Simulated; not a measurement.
# NiO2: a relaxation, part 2 of 2

The task: find the equilibrium cell of NiO2.

DFT r2SCAN, scalar-relativistic, plane waves, PAW. The steps go on from the part before.

### Step 3. The relaxation

Contents of input.yaml:

```yaml
crystal:
  lattice:
    - [0.0, 3.970943, 3.970943]
    - [3.970943, 0.0, 3.970943]
    - [3.970943, 3.970943, 0.0]
  atoms:
    - { symbol: Ni, position: [0.625, 0.625, 0.625] }
    - { symbol: Ni, position: [0.625, 0.625, 0.125] }
    - { symbol: Ni, position: [0.625, 0.125, 0.625] }
    - { symbol: Ni, position: [0.125, 0.625, 0.625] }
    - { symbol: O, position: [0.417641, 0.86078633, 0.86078633] }
    - { symbol: O, position: [0.86078633, 0.86078633, 0.86078633] }
    - { symbol: O, position: [0.832359, 0.38921367, 0.38921367] }
    - { symbol: O, position: [0.38921367, 0.38921367, 0.832359] }
    - { symbol: O, position: [0.38921367, 0.38921367, 0.38921367] }
    - { symbol: O, position: [0.38921367, 0.832359, 0.38921367] }
    - { symbol: O, position: [0.86078633, 0.86078633, 0.417641] }
    - { symbol: O, position: [0.86078633, 0.417641, 0.86078633] }
basis:
  ecutwfc: 500
kpoints:
  mp_grid: { grid: [6, 6, 6] }
hamiltonian:
  xc: r2scan
scf:
  occupations: { method: gaussian, width: 0.02 }
output:
  forces: true
  stress: true
  eigenvalues: true
relax:
  adjacent_minimum: "off"
  f_tol: 0.005
  max_steps: 80
  cell: { stress_tol: 0.05 }
```

On the command line:

```
$ dft run input.yaml --threads 2 --pin off --max-ram 5120MiB --backend cpu --events-out ev --progress --plain --runs-dir out
```

The log of the run:

```text
Warning: RAYON_NUM_THREADS=2 ignored (pool sized by the plan → 2); use --threads N
Engine: dft, x86_64-unknown-linux-gnu
Pseudopotentials: kind: paw
Pseudopotential: Ni, paw, valence charge 18, recommended cutoff 500 eV (meta_gga), Ni.paw
Pseudopotential: O, paw, valence charge 6, recommended cutoff 500 eV (meta_gga), O.paw
Functional definition: r2SCAN
  parameter k0 = 0.174
  parameter k1 = 0.065
  parameter a1 = 4.9479
  exchange = r2scan_x(k0 = k0, k1 = k1, a1 = a1)
  correlation = r2scan_c
Crystal: 12 atoms, lattice volume = 125.231 Å³
Basis set: ecut = 500 eV, 3143 PW (Γ), exchange–correlation on 180×180×180 points (64 copies of the dense FFT grid, shifted against one another)
Bands: 72, of which v1, the nominal top of the filled ones, is band 60 counted from 1 (59 counted from 0)
Symmetry: 48 space group operations
Space group: Fd-3m (ITA 227), of the structure as read, at distance tolerance 5.0e-5 Å
k-points: 16 of 216
Non-local potential: Ni, projectors of the file, l = 0: 3, l = 1: 2, l = 2: 3, l = 3: 1
Non-local potential: O, projectors of the file, l = 0: 2, l = 1: 2, l = 2: 1
PAW form: soft (Blöchl's): semilocal exchange-correlation on the pseudo side does not see the compensation charge
PAW frozen core: Ni, regenerated for the run's functional (the file was generated under x = pbe(κ = 0.804, μ = 0.2195149727645171), c = pbe(β = 0.06672455060314922))
PAW frozen core: O, regenerated for the run's functional (the file was generated under x = pbe(κ = 0.804, μ = 0.2195149727645171), c = pbe(β = 0.06672455060314922))
PAW one-centre angular grid: Ni, 590 points (default); XC on 160 Gauss nodes
PAW one-centre angular grid: O, 302 points (default); XC on 160 Gauss nodes
Initial density: superposition of atomic densities (neutral atoms: chi_scale 0, normalization atom), corrected by the library's trained network
Initial wavefunctions: pseudopotential atomic-orbital guess
Functional: x = r2scan, c = r2scan; τ floored in thin density (d = 2e-4 eV/Å³)
SCF iter   1: F=—  HF=-27919.113713 eV  |F-HF|=—  |Δ(HF+E_count)|=         —  Δρ=2.74e-2  dr2=7.46e-1  dr2_τ=5.49e-1  ethr=1.77e-3  ⟨swp⟩=7.4  Hψ=4507  notcnv=0
preconditioner: auto → Resta (q_TF=auto, 2.709 Å⁻¹)  ε∞=8.6  [insulator: Δε(μ)=1.600 eV  Ē_g=11.278 eV  σ=0.020 eV  W_gap=1.00  n_scr=50 (ndim 8)  ℏωp=31.1 eV  f_vac=0.193  D(μ)=0.00/eV (n_scr^D=0)  ε∞_Penn≈8.6]
SCF iter   2: F=—  HF=-27919.592650 eV  |F-HF|=—  |Δ(HF+E_count)|=   4.79e-1  Δρ=3.78e-2  dr2=1.03e0  dr2_τ=4.71e-2  ethr=6.22e-4  ⟨swp⟩=3.0  Hψ=2160  notcnv=0  defer=64
SCF iter   3: F=—  HF=-27919.470636 eV  |F-HF|=—  |Δ(HF+E_count)|=   1.22e-1  Δρ=9.68e-3  dr2=4.59e-2  dr2_τ=3.01e-3  ethr=6.22e-4  ⟨swp⟩=2.5  Hψ=1507  notcnv=0  defer=64
SCF iter   4: F=—  HF=-27919.477758 eV  |F-HF|=—  |Δ(HF+E_count)|=   7.12e-3  Δρ=5.48e-3  dr2=2.52e-2  dr2_τ=1.19e-3  ethr=3.82e-5  ⟨swp⟩=3.0  Hψ=2158  notcnv=0  defer=64
SCF iter   5: F=—  HF=-27919.476111 eV  |F-HF|=—  |Δ(HF+E_count)|=   1.65e-3  Δρ=1.31e-3  dr2=2.60e-3  dr2_τ=1.86e-4  ethr=2.10e-5  ⟨swp⟩=2.0  Hψ=1771  notcnv=0  defer=64
SCF iter   6: F=—  HF=-27919.475744 eV  |F-HF|=—  |Δ(HF+E_count)|=   3.67e-4  Δρ=9.13e-4  dr2=1.28e-3  dr2_τ=2.70e-5  ethr=2.17e-6  ⟨swp⟩=2.0  Hψ=1852  notcnv=0  defer=64
SCF iter   7: F=—  HF=-27919.475642 eV  |F-HF|=—  |Δ(HF+E_count)|=   1.02e-4  Δρ=2.28e-4  dr2=4.60e-5  dr2_τ=9.25e-7  ethr=1.07e-6  ⟨swp⟩=2.4  Hψ=1817  notcnv=0  defer=64
SCF iter   8: F=—  HF=-27919.475798 eV  |F-HF|=—  |Δ(HF+E_count)|=   1.55e-4  Δρ=1.52e-4  dr2=2.58e-5  dr2_τ=6.32e-7  ethr=3.83e-8  ⟨swp⟩=2.0  Hψ=1980  notcnv=0  defer=64
SCF iter   9: F=—  HF=-27919.475796 eV  |F-HF|=—  |Δ(HF+E_count)|=   1.54e-6  Δρ=5.77e-5  dr2=3.59e-6  dr2_τ=4.57e-8  ethr=2.15e-8  ⟨swp⟩=1.0  Hψ=1088  notcnv=0  defer=64
SCF iter  10: F=-27919.475796 eV  HF=-27919.475796 eV  |F-HF|=4.73e-9  |Δ(HF+E_count)|=   2.11e-7  Δρ=4.80e-6  dr2=1.78e-8  dr2_τ=4.73e-9  ethr=8.33e-11  ⟨swp⟩=10.4  Hψ=5773  notcnv=0
SCF 1 converged in 10 iterations: F = -27919.475796 eV  dr2 = 1.78e-8
relax step   1: F+E_penalty+E_count = -27919.47579602 eV  Δ(F+E_penalty+E_count) = +0.000e0 eV  max|allowed force component| = 1.915e-1 eV/Å  Δτ_max = 0.0000 Å  P = -6.668 GPa  Ω = 125.231 Å³  (10 SCF iters, dr2 threshold 1.00e-7 eV, accepted)
[... 16 lines left out ...]
relax step   2: F+E_penalty+E_count = -27919.54885858 eV  Δ(F+E_penalty+E_count) = -7.306e-2 eV  max|allowed force component| = 1.533e-1 eV/Å  Δτ_max = 0.0117 Å  P = -3.602 GPa  Ω = 122.198 Å³  energy of the carried Pulay correction = +3.110e-3 eV  (9 SCF iters, dr2 threshold 1.20e-6 eV, accepted)
[... 14 lines left out ...]
relax step   3: F+E_penalty+E_count = -27919.57521521 eV  Δ(F+E_penalty+E_count) = -2.636e-2 eV  max|allowed force component| = 2.984e-3 eV/Å  Δτ_max = 0.0007 Å  P = +0.159 GPa  Ω = 120.060 Å³  energy of the carried Pulay correction = +5.349e-3 eV  (9 SCF iters, dr2 threshold 1.20e-6 eV, accepted)
[... 11 lines left out ...]
relax step   4: F+E_penalty+E_count = -27919.57513685 eV  Δ(F+E_penalty+E_count) = +7.836e-5 eV  max|allowed force component| = 7.143e-4 eV/Å  Δτ_max = 0.0011 Å  P = -0.006 GPa  Ω = 120.246 Å³  energy of the carried Pulay correction = +5.152e-3 eV  (7 SCF iters, dr2 threshold 6.35e-8 eV, accepted)
[... 12 lines left out ...]
relax step   5: F+E_penalty+E_count = -27919.56971200 eV  Δ(F+E_penalty+E_count) = +5.425e-3 eV  max|allowed force component| = 6.097e-4 eV/Å  Δτ_max = 0.0000 Å  P = +0.005 GPa  Ω = 120.246 Å³  stress off target by 4.85e-3 GPa  SCF on the basis re-selected at this cell (its energy is not comparable with the rows above)  (8 SCF iters)
basis re-selected at this cell: Δ(F+E_penalty+E_count) = +5.425e-3 eV, ΔP = +0.010 GPa vs the last step (what re-selecting the basis moved, of the pressure what is left beyond the Pulay correction that the steps carried, after the strain that the cell walked since its last selection, with what the two solves' SCF thresholds leave and, on support functions, any second-order correction that the steps lacked; it is no measure of the basis error at this ecutwfc). This SCF's stress stands 4.85e-3 GPa from its target on what of the cell is left free (relax.cell.stress_tol is 5.00e-2 GPa) and its largest allowed force component is 6.10e-4 eV/Å (relax.f_tol is 5.00e-3 eV/Å): within both
SCF converged after 8 iterations
Free energy (F): -27919.569712 eV
Harris-Foulkes:  -27919.569712 eV  (|F-HF|=0.00e0)
Internal energy: -27919.569712 eV  (E = F + TS)
E sigma→0 (E₀):  -27919.569712 eV
Fermi energy:    7.890145 eV
--- Per-component energies (eV) ---
  E_band       = -2112.730500
  E_kinetic    = 2502.692771
  E_local      = -23724.914096  (includes V_loc(G=0)·N_el)
  E_nonlocal   = 2895.235718
  E_hartree    = 9934.797526
  E_xc         = -898.820234
  E_vxc        = -1307.326509  (∫ρ·V_xc dr)
  E_paw        = -7802.588992  (= ΣΔE_a)
  E_vpaw       = -2436.124540  (= ΣTr[D̂ρ^β])
  E_aug_tail   = 0.008998  (compensation charges beyond the density's cutoff)
  E_vtau       = 88.101835  (kinetic-family band-sum trace: ∫τ·v_τ [+ j·A + Jᵃ·Aᵃ] dr)
  E_ewald      = -10824.525602
  E_core_change = -1.455802  (= ΣΔE_core)
  E_smearing   = -0.000000  (= −TS)
  E_closure    = -0.000000  (closes the sum)
  Σ components = -27919.569712   (vs F -27919.569712, Δ=0.00e0)
--- Forces (eV/Å), atoms counted from 1 ---
  atom   1  Ni     0.00000000     0.00000000    -0.00000000
  atom   2  Ni     0.00000000    -0.00000000     0.00000000
  atom   3  Ni     0.00000000     0.00000000     0.00000000
  atom   4  Ni     0.00000000    -0.00000000    -0.00000000
  atom   5  O     -0.00060965     0.00060965     0.00060965
  atom   6  O     -0.00060965    -0.00060965    -0.00060965
  atom   7  O      0.00060965    -0.00060965    -0.00060965
  atom   8  O     -0.00060965    -0.00060965     0.00060965
  atom   9  O      0.00060965     0.00060965     0.00060965
  atom  10  O     -0.00060965     0.00060965    -0.00060965
  atom  11  O      0.00060965     0.00060965    -0.00060965
  atom  12  O      0.00060965    -0.00060965     0.00060965
  max |Σ_I F_I| component: 3.04e-18 eV/Å
--- Stress (GPa, compression-positive) ---
        0.004850      -0.000000       0.000000
       -0.000000       0.004850      -0.000000
        0.000000      -0.000000       0.004850
  P = ⅓ Tr σ = 0.0048 GPa (0.048 kbar)
--- Band table (eV; the first three rows and the last of 16) ---
  k-point 0: bands = ["-100.5666", "-100.5614", "-100.5614", "-100.5614", "-59.6417", "-59.5876", "-59.5876", "-59.5876", "-59.3793", "-59.3793", "-59.3789", "-59.3789", "-59.3789", "-59.3606", "-59.3606", "-59.3606", "-13.3267", "-11.7049", "-11.2177", "-11.2177", "-11.2177", "-11.0224", "-11.0224", "-11.0224", "0.4287", "0.7115", "0.7115", "0.7115", "1.6983", "1.6983", "2.2393", "2.2393", "2.5873", "2.5873", "2.5873", "2.8703", "3.7509", "3.7509", "3.7509", "4.7174", "4.7174", "4.9994", "4.9994", "4.9994", "5.1986", "5.1986", "5.1986", "5.3800", "5.3800", "5.3800", "5.4247", "5.4247", "5.4247", "6.1644", "6.1644", "6.1644", "6.5974", "6.7612", "6.7612", "6.7612", "9.5605", "9.5605", "9.5605", "9.9940", "9.9940", "9.9940", "10.0596", "10.0596", "16.1813", "19.7716", "19.7716", "19.7716"]
[... 3 lines left out ...]
--- Relaxed structure (4 steps of the walk, 4 accepted, 1 SCFs on fresh bases) ---
  F+E_penalty+E_count = -27919.56971200 eV   max|allowed force component| = 6.097e-4 eV/Å   (the final SCF, on the basis selected at the relaxed cell)
  cell:  # Å, volume = 120.2458 Å³
    - [7.324597297287407e-35, 3.917538511764542, 3.917538511764542]
    - [3.917538511764542, -4.267374077550056e-34, 3.917538511764542]
    - [3.917538511764542, 3.917538511764542, -1.4330733842518846e-34]
  atoms:
    - { symbol: Ni, position: [0.6249999999999999, 0.6249999999999999, 0.6249999999999999] }
    - { symbol: Ni, position: [0.6249999999999999, 0.6249999999999999, 0.12499999999999989] }
    - { symbol: Ni, position: [0.6249999999999999, 0.12499999999999989, 0.6249999999999999] }
    - { symbol: Ni, position: [0.12499999999999989, 0.6249999999999999, 0.6249999999999999] }
    - { symbol: O, position: [0.4154898304178902, 0.8615033898607032, 0.8615033898607033] }
    - { symbol: O, position: [0.8615033898607032, 0.8615033898607032, 0.8615033898607032] }
    - { symbol: O, position: [0.83451016958211, 0.38849661013929665, 0.3884966101392967] }
    - { symbol: O, position: [0.38849661013929665, 0.38849661013929665, 0.83451016958211] }
    - { symbol: O, position: [0.38849661013929665, 0.38849661013929665, 0.38849661013929665] }
    - { symbol: O, position: [0.38849661013929665, 0.83451016958211, 0.3884966101392967] }
    - { symbol: O, position: [0.8615033898607032, 0.8615033898607032, 0.4154898304178902] }
    - { symbol: O, position: [0.8615033898607032, 0.4154898304178902, 0.8615033898607033] }
```

Run time: 70 s. Hardware: 2 threads of Intel Xeon at 2.70GHz, shared host; peak memory 0.93 GiB.

The steps of the relaxation:

| step | energy from step 1 (eV/cell) | largest force component (eV/Å) | pressure (GPa) | volume (Å³) |
| --- | --- | --- | --- | --- |
| 1 | 0.0000 | 0.1915 | -6.67 | 125.23 |
| 2 | -0.0731 | 0.1533 | -3.60 | 122.20 |
| 3 | -0.0994 | 0.0030 | 0.16 | 120.06 |
| 4 | -0.0993 | 0.0007 | -0.01 | 120.25 |
| 5 | -0.0939 | 0.0006 | 0.00 | 120.25 |

Step 1 is the start. Step 5 repeats the geometry before it on a plane-wave basis chosen anew for that cell, so its energy need not be comparable with the rows above.

|  | before | after | change |
| --- | --- | --- | --- |
| a (Å) | 5.616 | 5.540 | -1.3 % |
| b (Å) | 5.616 | 5.540 | -1.3 % |
| c (Å) | 5.616 | 5.540 | -1.3 % |
| volume (Å³/atom) | 10.44 | 10.02 | -4.0 % |
| shortest distance (Å) | 1.879 | 1.859 | -1.1 % |
| space group (0.01 Å) | Fd-3m | Fd-3m | same |

The run keeps the 48 symmetry operations of the start, so it could not have lowered the symmetry.

### Step 4. Outcome

This closing draws on all 2 parts. Changes of volume or cell count from the first structure of part 1.

| quantity | value |
| --- | --- |
| relaxed cell (conventional) | a = 7.835 Å, b = 7.835 Å, c = 7.835 Å, α = 90.00°, β = 90.00°, γ = 90.00° |
| space group (0.01 Å) | Fd-3m (No. 227) |
| volume | 10.02 Å³/atom |
| formation energy (elements from runs with the same settings, not shown) | -0.88 eV/atom |
| gap on the mesh | 1.63 eV |

**Reading.** The cell shrank by 4.0 % in volume on relaxing.

The gaps are Kohn-Sham values of a semilocal functional, not quasiparticle or optical gaps. Such gaps usually fall short of the measured ones.
